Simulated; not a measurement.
**BH6NO3: a spread of methods and bases**

How do the results and run time of BH6NO3 respond when the settings are drawn wide?

The runs use an electronic-structure code, Gaussian basis; the settings change from run to run.

## (1) The molecule

An earlier PBE0-D4 in a triple-zeta def2 set relaxation fixed the geometry.

SMILES `[NH3+][B-](O)(O)O`, 11 atoms, charge 0, spin multiplicity 1.

Atoms are counted from 1 here; the program's logs count them from 0.

Bond lengths: N1–B2 1.725 Å, N1–H6 1.014 Å, N1–H7 1.014 Å, N1–H8 1.014 Å, B2–O3 1.428 Å, B2–O4 1.428 Å, B2–O5 1.428 Å, O3–H9 0.958 Å, O4–H10 0.958 Å, O5–H11 0.958 Å. Angles: B2–N1–H6 109.8°, B2–N1–H7 109.8°, B2–N1–H8 109.8°, H6–N1–H7 109.2°, H6–N1–H8 109.2°, H7–N1–H8 109.2°, N1–B2–O3 102.9°, N1–B2–O4 102.9°, N1–B2–O5 102.9°, O3–B2–O4 115.2°, O3–B2–O5 115.2°, O4–B2–O5 115.2°, B2–O3–H9 109.3°, B2–O4–H10 109.3°, B2–O5–H11 109.3°.

Coordinates:

```xyz
11
charge 0, multiplicity 1
N    -1.2520    0.3421    0.1391
B     0.4015   -0.1144   -0.0413
O     0.6463   -0.8967    1.1286
O     1.0774    1.1434   -0.0830
O     0.3993   -0.8434   -1.2697
H    -1.3365    1.0437    0.8662
H    -1.8057   -0.4685    0.3924
H    -1.5995    0.7234   -0.7337
H     1.3308   -0.4788    1.6523
H     1.5231    1.2363   -0.9257
H     0.6806   -1.7441   -1.1046
```

## (2) B97M-V/def2-SVPD

This run has charge +1, multiplicity 2.

File in.yaml:

```yaml
crystal:
  periodic: [false, false, false]
  atoms:
    - {symbol: N, position_ang: [-1.252035, 0.342140, 0.139124]}
    - {symbol: B, position_ang: [0.401508, -0.114410, -0.041287]}
    - {symbol: O, position_ang: [0.646290, -0.896717, 1.128558]}
    - {symbol: O, position_ang: [1.077352, 1.143354, -0.082951]}
    - {symbol: O, position_ang: [0.399324, -0.843440, -1.269689]}
    - {symbol: H, position_ang: [-1.336513, 1.043661, 0.866190]}
    - {symbol: H, position_ang: [-1.805733, -0.468516, 0.392401]}
    - {symbol: H, position_ang: [-1.599487, 0.723417, -0.733687]}
    - {symbol: H, position_ang: [1.330811, -0.478755, 1.652270]}
    - {symbol: H, position_ang: [1.523103, 1.236267, -0.925689]}
    - {symbol: H, position_ang: [0.680580, -1.744101, -1.104639]}
basis:
  gaussian: {orbitals: def2-SVPD}
total_charge: 1
magnetization: {spin_polarized: true, initial_magnetization: 1}
hamiltonian: {xc: {name: B97M-V}}
output: {forces: true}
```

Started as:

```console
$ dft run in.yaml --threads 4 --pin off --events-out ev --progress --plain --max-ram 10444MiB
```

The program printed:

```text
Functional definition: B97M-V
  name "B97M-V"
  cite "Mardirossian & Head-Gordon, J. Chem. Phys. 142, 074111 (2015) doi:10.1063/1.4907719"
  cite "Becke, J. Chem. Phys. 107, 8554 (1997) doi:10.1063/1.475007"
  cite "Vydrov & Van Voorhis, J. Chem. Phys. 133, 244103 (2010) doi:10.1063/1.3521275"
  # Of w^i u^j: cxij and so on, Table III.
  parameter cx00 = 1.000
  parameter cx01 = 1.308
  parameter cx02 = 1.901
  parameter cx10 = 0.416
  parameter cx11 = 3.070
  parameter css00 = 1.000
  parameter css02 = -1.855
  parameter css10 = -5.668
  parameter css32 = -20.497
  parameter css42 = -20.364
  parameter cos00 = 1.000
  parameter cos01 = 1.573
  parameter cos03 = -6.298
  parameter cos10 = 2.535
  parameter cos32 = -6.427
  parameter b = 6.0
  parameter c = 0.01
  gx(w, u) = cx00 + cx01*u + cx02*u^2 + (cx10 + cx11*u)*w
  gss(w, u) = css00 + css02*u^2 + css10*w + (css32*w^3 + css42*w^4)*u^2
  gos(w, u) = cos00 + cos01*u + cos03*u^3 + cos10*w + cos32*w^3*u^2
  exchange = spin_sum(e_x_unif_s*gx(b97_w, b97_u_x))
  correlation = spin_sum(e_c_pw_mod_same_spin*gss(b97_w, b97_u_same))
      + integral(e_c_pw_mod_opposite_spin*gos(b97_w_opposite, b97_u_opposite)) + vv10(b, c)
1273 factors; their error is unknown
mean field evaluation 1: about -8374.2114 eV, gradient 7.1e1 eV
mean field evaluation 2: about -8349.2139 eV, gradient 1.0e2 eV
mean field evaluation 4: about -8387.5566 eV, gradient 3.2e1 eV
mean field evaluation 8: about -8392.1776 eV, gradient 2.1e0 eV
mean field evaluation 16: about -8392.1363 eV, gradient 1.7e-1 eV
mean field evaluation 32: about -8391.1881 eV, gradient 1.2e1 eV
mean field -8392.13635779 eV, -308.4053227545 hartree, gradient 4.2e-5 eV, S^2 0.754629; 4 other end points of the search recorded, 0 dependent functions left out
the calculation of the forces begins
reference -8392.13643398 eV, -308.4053255542 hartree; 21, 20 occupied and 136, 137 virtual orbitals, 1273 factors
Total energy: -8392.13643398 eV, -308.4053255542 hartree
Atom 0 at    -1.252035     0.342140     0.139124 Å, force     0.737280    -0.203464    -0.079932 eV/Å
Atom 1 at     0.401508    -0.114410    -0.041287 Å, force    -0.056721     0.015495     0.006156 eV/Å
Atom 2 at     0.646290    -0.896717     1.128558 Å, force    -0.647774     0.548551    -0.429119 eV/Å
Atom 3 at     1.077352     1.143354    -0.082951 Å, force    -0.861461    -0.402341     0.021079 eV/Å
Atom 4 at     0.399324    -0.843440    -1.269689 Å, force    -0.565385     0.427406     0.634353 eV/Å
Atom 5 at    -1.336513     1.043661     0.866190 Å, force     0.003301     0.124645     0.125917 eV/Å
Atom 6 at    -1.805733    -0.468516     0.392401 Å, force    -0.081078    -0.150081     0.047741 eV/Å
Atom 7 at    -1.599487     0.723417    -0.733687 Å, force    -0.045735     0.059359    -0.160673 eV/Å
Atom 8 at     1.330811    -0.478755     1.652270 Å, force     0.537460    -0.229556     0.460954 eV/Å
Atom 9 at     1.523103     1.236267    -0.925689 Å, force     0.616512     0.336156    -0.246097 eV/Å
Atom 10 at     0.680580    -1.744101    -1.104639 Å, force     0.363601    -0.526171    -0.380378 eV/Å
Dipole moment:    -0.483893     0.133613     0.052817 e Å
```

It took 10 s on 4 threads of Intel Xeon Platinum 8488C, shared host.

Largest force 0.951 eV/Å, ⟨S²⟩ 0.755.

## (3) wB97M-V/def2-mTZVPP

This run has atoms shaken by 0.08 Å, a grid of angular degree 47.

File in.yaml:

```yaml
crystal:
  periodic: [false, false, false]
  atoms:
    - {symbol: N, position_ang: [-1.150057, 0.328346, 0.056283]}
    - {symbol: B, position_ang: [0.182878, -0.053665, -0.151434]}
    - {symbol: O, position_ang: [0.621639, -0.977671, 1.240840]}
    - {symbol: O, position_ang: [1.101390, 1.111465, -0.097744]}
    - {symbol: O, position_ang: [0.375986, -0.804258, -1.289996]}
    - {symbol: H, position_ang: [-1.426764, 1.131034, 0.880087]}
    - {symbol: H, position_ang: [-1.895457, -0.515580, 0.310211]}
    - {symbol: H, position_ang: [-1.695058, 0.762956, -0.653682]}
    - {symbol: H, position_ang: [1.278393, -0.377023, 1.514577]}
    - {symbol: H, position_ang: [1.564781, 1.254947, -0.775224]}
    - {symbol: H, position_ang: [0.617389, -1.668596, -1.108792]}
basis:
  gaussian: {orbitals: def2-mTZVPP, final_grid: {core_spheres: 20, valence_spheres: 16, degree: 47}}
hamiltonian: {xc: {name: wB97M-V}}
output: {forces: true}
```

The command is unchanged.

The program printed:

```text
Functional definition: wB97M-V
  name "wB97M-V"
  cite "Mardirossian & Head-Gordon, J. Chem. Phys. 144, 214110 (2016) doi:10.1063/1.4952647"
  cite "Becke, J. Chem. Phys. 107, 8554 (1997) doi:10.1063/1.475007"
  cite "Vydrov & Van Voorhis, J. Chem. Phys. 133, 244103 (2010) doi:10.1063/1.3521275"
  # Of w^i u^j: cxij and so on, Table III.
  parameter omega = 0.3/bohr
  parameter cx = 0.15
  parameter cx01 = 1.007
  parameter cx10 = 0.259
  parameter css00 = 0.443
  parameter css04 = -1.437
  parameter css10 = -4.535
  parameter css20 = -3.390
  parameter css43 = 4.278
  parameter cos00 = 1.000
  parameter cos10 = 1.358
  parameter cos20 = 2.924
  parameter cos21 = -8.812
  parameter cos60 = -1.390
  parameter cos61 = 9.142
  parameter b = 6.0
  parameter c = 0.01
  gx(w, u) = 1 - cx + cx01*u + cx10*w
  gss(w, u) = css00 + css04*u^4 + css10*w + css20*w^2 + css43*w^4*u^3
  gos(w, u) = cos00 + cos10*w + (cos20 + cos21*u)*w^2 + (cos60 + cos61*u)*w^6
  exchange = spin_sum(e_x_unif_sr(omega)*gx(b97_w, b97_u_x)) + cx*exact_x_sr(omega) + exact_x_lr(omega)
  correlation = spin_sum(e_c_pw_mod_same_spin*gss(b97_w, b97_u_same))
      + integral(e_c_pw_mod_opposite_spin*gos(b97_w_opposite, b97_u_opposite)) + vv10(b, c)
1129 factors; their error is unknown
336 factors; integrals over basis functions are off by at most 7.6e-6 eV
mean field evaluation 1: about -8395.9545 eV, gradient 8.2e1 eV
mean field evaluation 2: about -8395.7350 eV, gradient 8.6e1 eV
mean field evaluation 4: about -8407.2120 eV, gradient 3.7e0 eV
mean field evaluation 8: about -8407.2322 eV, gradient 5.6e-2 eV
mean field evaluation 16: about -8407.2344 eV, gradient 8.2e-5 eV
mean field -8407.23442157 eV, -308.9601663644 hartree, gradient 8.2e-5 eV, S^2 0.000000; 0 other end points of the search recorded, 0 dependent functions left out
the calculation of the forces begins
reference -8407.23446670 eV, -308.9601680231 hartree; 21, 21 occupied and 124, 124 virtual orbitals, 1129 factors
Total energy: -8407.23446670 eV, -308.9601680231 hartree
Atom 0 at    -1.150057     0.328346     0.056283 Å, force   -10.124473     1.778564     5.524751 eV/Å
Atom 1 at     0.182878    -0.053665    -0.151434 Å, force     8.110139    -1.700453     2.523342 eV/Å
Atom 2 at     0.621639    -0.977671     1.240840 Å, force    -2.587808     0.737686    -3.091024 eV/Å
Atom 3 at     1.101390     1.111465    -0.097744 Å, force    -7.192945    -1.787873     8.911993 eV/Å
Atom 4 at     0.375986    -0.804258    -1.289996 Å, force    -1.240640     1.540474    -2.035239 eV/Å
Atom 5 at    -1.426764     1.131034     0.880087 Å, force     1.830786    -3.046987    -2.333700 eV/Å
Atom 6 at    -1.895457    -0.515580     0.310211 Å, force     2.980883     2.256801    -0.498682 eV/Å
Atom 7 at    -1.695058     0.762956    -0.653682 Å, force     0.217452     0.444157    -1.823308 eV/Å
Atom 8 at     1.278393    -0.377023     1.514577 Å, force     1.442917     0.875371     0.834773 eV/Å
Atom 9 at     1.564781     1.254947    -0.775224 Å, force     5.759798     1.420523    -8.660543 eV/Å
Atom 10 at     0.617389    -1.668596    -1.108792 Å, force     0.803891    -2.518262     0.647637 eV/Å
Dipole moment:    -1.136049     0.429567    -0.195590 e Å
```

It took 3 s on 4 threads of Intel Xeon Platinum 8488C, shared host.

Largest force 11.670 eV/Å, dipole 5.91 D.

## (4) wB97/6-31++G**

This run has coordinates scaled by 0.92, density fitting with def2-universal-jkfit, relativity set to scalar.

File in.yaml:

```yaml
crystal:
  periodic: [false, false, false]
  atoms:
    - {symbol: N, position_ang: [-1.151872, 0.314769, 0.127994]}
    - {symbol: B, position_ang: [0.369387, -0.105257, -0.037984]}
    - {symbol: O, position_ang: [0.594587, -0.824980, 1.038273]}
    - {symbol: O, position_ang: [0.991163, 1.051886, -0.076315]}
    - {symbol: O, position_ang: [0.367378, -0.775965, -1.168114]}
    - {symbol: H, position_ang: [-1.229592, 0.960168, 0.796895]}
    - {symbol: H, position_ang: [-1.661274, -0.431035, 0.361009]}
    - {symbol: H, position_ang: [-1.471528, 0.665544, -0.674992]}
    - {symbol: H, position_ang: [1.224346, -0.440455, 1.520088]}
    - {symbol: H, position_ang: [1.401255, 1.137366, -0.851634]}
    - {symbol: H, position_ang: [0.626133, -1.604573, -1.016268]}
basis:
  gaussian: {orbitals: "6-31++G**", fitting: {mean_field: def2-universal-jkfit}}
hamiltonian: {xc: {name: wB97}, pseudopotentials: {relativity: scalar}}
```

The command is unchanged.

The program printed:

```text
Functional definition: wB97
  name "wB97"
  cite "Chai & Head-Gordon, J. Chem. Phys. 128, 084106 (2008) doi:10.1063/1.2834918"
  cite "Becke, J. Chem. Phys. 107, 8554 (1997) doi:10.1063/1.475007"
  parameter omega = 0.4/bohr
  parameter cx1 = 1.13116
  parameter cx2 = -2.74915
  parameter cx3 = 12.0900
  parameter cx4 = -5.71642
  parameter css1 = -2.55352
  parameter css2 = 11.8926
  parameter css3 = -26.9452
  parameter css4 = 17.0927
  parameter cos1 = 3.99051
  parameter cos2 = -17.0066
  parameter cos3 = 1.07292
  parameter cos4 = 8.88211
  # The coefficients of nought are those of the uniform gas.
  exchange = spin_sum(e_x_unif_sr(omega)*poly(b97_u_x, 1, cx1, cx2, cx3, cx4)) + exact_x_lr(omega)
  correlation = spin_sum(e_c_pw_same_spin*poly(b97_u_same, 1, css1, css2, css3, css4))
      + integral(e_c_pw_opposite_spin*poly(b97_u_opposite, 1, cos1, cos2, cos3, cos4))
491 factors; integrals over basis functions are off by at most 8.3e-2 eV
491 factors; integrals over basis functions are off by at most 4.0e-4 eV
mean field evaluation 1: about -8398.9974 eV, gradient 8.5e1 eV
mean field evaluation 2: about -8402.2165 eV, gradient 7.6e1 eV
mean field evaluation 4: about -8411.2254 eV, gradient 2.0e0 eV
mean field evaluation 8: about -8411.2320 eV, gradient 8.2e-2 eV
mean field evaluation 16: about -8411.2320 eV, gradient 1.5e-5 eV
mean field -8411.23197342 eV, -309.1070736853 hartree, gradient 1.5e-5 eV, S^2 0.000000; 0 other end points of the search recorded, 0 dependent functions left out
reference -8411.23195552 eV, -309.1070730277 hartree; 21, 21 occupied and 110, 110 virtual orbitals, 491 factors
Total energy: -8411.23195552 eV, -309.1070730277 hartree
Relativity: scalar
```

Wall time 2.1 s (4 threads of Intel Xeon Platinum 8488C, shared host).

## (5) rPW86-PBE/6-31G

This run has atoms shaken by 0.15 Å, D4 dispersion.

File in.yaml:

```yaml
crystal:
  periodic: [false, false, false]
  atoms:
    - {symbol: N, position_ang: [-1.310702, 0.338329, -0.020324]}
    - {symbol: B, position_ang: [0.391808, -0.008485, 0.007829]}
    - {symbol: O, position_ang: [0.620676, -1.024541, 1.160763]}
    - {symbol: O, position_ang: [0.955867, 0.987904, -0.029950]}
    - {symbol: O, position_ang: [0.427760, -0.745691, -1.231487]}
    - {symbol: H, position_ang: [-1.480627, 0.914131, 0.615233]}
    - {symbol: H, position_ang: [-1.972834, -0.388762, 0.618158]}
    - {symbol: H, position_ang: [-1.442422, 0.810568, -0.548661]}
    - {symbol: H, position_ang: [1.251118, -0.546061, 1.880148]}
    - {symbol: H, position_ang: [1.536187, 1.172891, -0.714025]}
    - {symbol: H, position_ang: [0.817968, -1.716281, -1.293026]}
basis:
  gaussian: {orbitals: 6-31G}
hamiltonian: {xc: {name: rPW86-PBE}, dispersion: d4}
output: {forces: true}
```

Same command.

The program printed:

```text
Functional definition: rPW86-PBE
  name "rPW86-PBE"
  cite "Murray, Lee & Langreth, J. Chem. Theory Comput. 5, 2754 (2009) doi:10.1021/ct900365q"
  cite "Perdew, Burke & Ernzerhof, Phys. Rev. Lett. 77, 3865 (1996) doi:10.1103/PhysRevLett.77.3865"
  parent pbe
  exchange = rpw86_x
  correlation = pbe_c
675 factors; integrals over basis functions are off by at most 2.3e-4 eV
mean field evaluation 1: about -8391.7515 eV, gradient 1.1e2 eV
mean field evaluation 2: about -8335.4602 eV, gradient 1.9e2 eV
mean field evaluation 4: about -8412.8831 eV, gradient 1.4e1 eV
mean field evaluation 8: about -8413.2324 eV, gradient 3.0e-1 eV
mean field evaluation 16: about -8413.2060 eV, gradient 3.5e-5 eV
mean field -8413.20597467 eV, -309.1796168933 hartree, gradient 3.9e-5 eV, S^2 0.000000; 0 other end points of the search recorded, 0 dependent functions left out
the calculation of the forces begins
reference -8413.20604551 eV, -309.1796194967 hartree; 21, 21 occupied and 36, 36 virtual orbitals, 675 factors
Total energy: -8413.40423810 eV, -309.1869029401 hartree
Atom 0 at    -1.310702     0.338329    -0.020324 Å, force     6.169696   -29.816904    26.413593 eV/Å
Atom 1 at     0.391808    -0.008485     0.007829 Å, force    -9.076161   -19.026620     1.303212 eV/Å
Atom 2 at     0.620676    -1.024541     1.160763 Å, force     0.973804     2.110062     1.483421 eV/Å
Atom 3 at     0.955867     0.987904    -0.029950 Å, force     8.000597    17.432659     2.197408 eV/Å
Atom 4 at     0.427760    -0.745691    -1.231487 Å, force     1.023700    -3.236139    -2.412098 eV/Å
Atom 5 at    -1.480627     0.914131     0.615233 Å, force    -0.385963     7.620309     9.153882 eV/Å
Atom 6 at    -1.972834    -0.388762     0.618158 Å, force     1.771556     0.810008    -4.148839 eV/Å
Atom 7 at    -1.442422     0.810568    -0.548661 Å, force    -8.030590    21.836549   -30.666272 eV/Å
Atom 8 at     1.251118    -0.546061     1.880148 Å, force    -1.548405    -1.198626    -1.695137 eV/Å
Atom 9 at     1.536187     1.172891    -0.714025 Å, force     2.143730     1.016677    -2.351191 eV/Å
Atom 10 at     0.817968    -1.716281    -1.293026 Å, force    -1.041963     2.452024     0.722021 eV/Å
Dipole moment:    -0.478278     0.568203     0.102725 e Å
```

Run time: 1.1 s. Hardware: 4 threads of Intel Xeon Platinum 8488C, shared host.

Largest force 40.309 eV/Å, dipole 3.60 D.

## (6) r2SCANh/def2-mTZVP

Set apart from the defaults: multiplicity 3, atoms shaken by 0.08 Å.

File in.yaml:

```yaml
crystal:
  periodic: [false, false, false]
  atoms:
    - {symbol: N, position_ang: [-1.234764, 0.320692, 0.156654]}
    - {symbol: B, position_ang: [0.342213, -0.101647, -0.028950]}
    - {symbol: O, position_ang: [0.581384, -0.862843, 1.144477]}
    - {symbol: O, position_ang: [1.143686, 1.152027, 0.107004]}
    - {symbol: O, position_ang: [0.375011, -0.942824, -1.295971]}
    - {symbol: H, position_ang: [-1.321686, 1.012124, 0.873463]}
    - {symbol: H, position_ang: [-1.840289, -0.446785, 0.344116]}
    - {symbol: H, position_ang: [-1.588787, 0.707712, -0.793800]}
    - {symbol: H, position_ang: [1.364605, -0.536501, 1.684693]}
    - {symbol: H, position_ang: [1.415647, 1.218584, -0.937626]}
    - {symbol: H, position_ang: [0.741308, -1.855531, -1.168213]}
basis:
  gaussian: {orbitals: def2-mTZVP}
magnetization: {spin_polarized: true, initial_magnetization: 2}
hamiltonian: {xc: {name: r2SCANh}}
output: {forces: true}
```

The command is unchanged.

The program printed:

```text
Functional definition: r2SCANh
  name "r2SCANh"
  cite "Bursch, Neugebauer, Ehlert & Grimme, J. Chem. Phys. 156, 134105 (2022) doi:10.1063/5.0086040"
  cite "Furness, Kaplan, Ning, Perdew & Sun, J. Phys. Chem. Lett. 11, 8208 (2020) doi:10.1021/acs.jpclett.0c02405"
  cite "Furness, Kaplan, Ning, Perdew & Sun, J. Phys. Chem. Lett. 11, 9248 (2020) doi:10.1021/acs.jpclett.0c03077"
  parent r2scan
  parameter a = 0.1
  parameter k0 = 0.174
  parameter k1 = 0.065
  parameter a1 = 4.9479
  exchange = (1 - a)*r2scan_x(k0 = k0, k1 = k1, a1 = a1) + a*exact_x
  correlation = r2scan_c
1032 factors; their error is unknown
mean field evaluation 1: about -8388.3019 eV, gradient 6.0e1 eV
mean field evaluation 2: about -8348.4160 eV, gradient 1.1e2 eV
mean field evaluation 4: about -8397.3483 eV, gradient 2.7e1 eV
mean field evaluation 8: about -8400.7315 eV, gradient 1.7e0 eV
mean field evaluation 16: about -8400.7730 eV, gradient 5.9e-1 eV
mean field evaluation 32: about -8400.1652 eV, gradient 9.6e0 eV
mean field evaluation 64: about -8400.7605 eV, gradient 1.7e0 eV
mean field -8400.78677580 eV, -308.7232197528 hartree, gradient 1.2e-5 eV, S^2 2.006423; 8 other end points of the search recorded, 0 dependent functions left out
the calculation of the forces begins
reference -8400.78679122 eV, -308.7232203195 hartree; 22, 20 occupied and 106, 108 virtual orbitals, 1032 factors
Total energy: -8400.78679122 eV, -308.7232203195 hartree
Atom 0 at    -1.234764     0.320692     0.156654 Å, force     0.726569     1.306784    -3.417856 eV/Å
Atom 1 at     0.342213    -0.101647    -0.028950 Å, force    -1.719701    -2.939692    -0.582127 eV/Å
Atom 2 at     0.581384    -0.862843     1.144477 Å, force     2.149433     0.324630     1.285028 eV/Å
Atom 3 at     1.143686     1.152027     0.107004 Å, force    -0.557997    -0.622218     0.550913 eV/Å
Atom 4 at     0.375011    -0.942824    -1.295971 Å, force     0.412529     1.073112     1.633252 eV/Å
Atom 5 at    -1.321686     1.012124     0.873463 Å, force    -0.319046     0.858365     0.746178 eV/Å
Atom 6 at    -1.840289    -0.446785     0.344116 Å, force    -0.413183    -1.328346     0.547852 eV/Å
Atom 7 at    -1.588787     0.707712    -0.793800 Å, force     0.590984    -0.124679     1.449299 eV/Å
Atom 8 at     1.364605    -0.536501     1.684693 Å, force    -1.374779    -0.602080    -0.881778 eV/Å
Atom 9 at     1.415647     1.218584    -0.937626 Å, force     0.787375     0.819702    -1.644992 eV/Å
Atom 10 at     0.741308    -1.855531    -1.168213 Å, force    -0.282183     1.234421     0.314231 eV/Å
Dipole moment:    -0.514423    -0.096370     0.558873 e Å
```

Run time: 9.5 s. Hardware: 4 threads of Intel Xeon Platinum 8488C, shared host; peak memory 0.48 GiB.

Largest force 3.731 eV/Å, dipole 3.68 D, ⟨S²⟩ 2.006.

## (7) B97/def2-mTZVP

Set apart from the defaults: charge +1, multiplicity 2, relativity set to scalar.

File in.yaml:

```yaml
crystal:
  periodic: [false, false, false]
  atoms:
    - {symbol: N, position_ang: [-1.252035, 0.342140, 0.139124]}
    - {symbol: B, position_ang: [0.401508, -0.114410, -0.041287]}
    - {symbol: O, position_ang: [0.646290, -0.896717, 1.128558]}
    - {symbol: O, position_ang: [1.077352, 1.143354, -0.082951]}
    - {symbol: O, position_ang: [0.399324, -0.843440, -1.269689]}
    - {symbol: H, position_ang: [-1.336513, 1.043661, 0.866190]}
    - {symbol: H, position_ang: [-1.805733, -0.468516, 0.392401]}
    - {symbol: H, position_ang: [-1.599487, 0.723417, -0.733687]}
    - {symbol: H, position_ang: [1.330811, -0.478755, 1.652270]}
    - {symbol: H, position_ang: [1.523103, 1.236267, -0.925689]}
    - {symbol: H, position_ang: [0.680580, -1.744101, -1.104639]}
basis:
  gaussian: {orbitals: def2-mTZVP}
total_charge: 1
magnetization: {spin_polarized: true, initial_magnetization: 1}
hamiltonian: {xc: {name: B97}, pseudopotentials: {relativity: scalar}}
```

The command is unchanged.

The program printed:

```text
Functional definition: B97
  name "B97"
  cite "Becke, J. Chem. Phys. 107, 8554 (1997) doi:10.1063/1.475007"
  parameter cx = 0.1943
  parameter cx0 = 0.8094
  parameter cx1 = 0.5073
  parameter cx2 = 0.7481
  parameter css0 = 0.1737
  parameter css1 = 2.3487
  parameter css2 = -2.4868
  parameter cos0 = 0.9454
  parameter cos1 = 0.7471
  parameter cos2 = -4.5961
  exchange = spin_sum(e_x_unif_s*poly(b97_u_x, cx0, cx1, cx2)) + cx*exact_x
  correlation = spin_sum(e_c_pw_same_spin*poly(b97_u_same, css0, css1, css2))
      + integral(e_c_pw_opposite_spin*poly(b97_u_opposite, cos0, cos1, cos2))
1032 factors; their error is unknown
mean field evaluation 1: about -8387.0194 eV, gradient 7.5e1 eV
mean field evaluation 2: about -8372.0639 eV, gradient 9.8e1 eV
mean field evaluation 4: about -8404.9247 eV, gradient 6.0e0 eV
mean field evaluation 8: about -8405.0532 eV, gradient 1.7e-1 eV
mean field evaluation 16: about -8405.0486 eV, gradient 9.6e-4 eV
mean field -8405.04859801 eV, -308.8798388304 hartree, gradient 3.1e-5 eV, S^2 0.755573; 2 other end points of the search recorded, 0 dependent functions left out
reference -8405.04862021 eV, -308.8798396461 hartree; 21, 20 occupied and 107, 108 virtual orbitals, 1032 factors
Total energy: -8405.04862021 eV, -308.8798396461 hartree
Relativity: scalar
```

It took 4.4 s on 4 threads of Intel Xeon Platinum 8488C, shared host.

⟨S²⟩ 0.756.

[end of part 1 of 2]
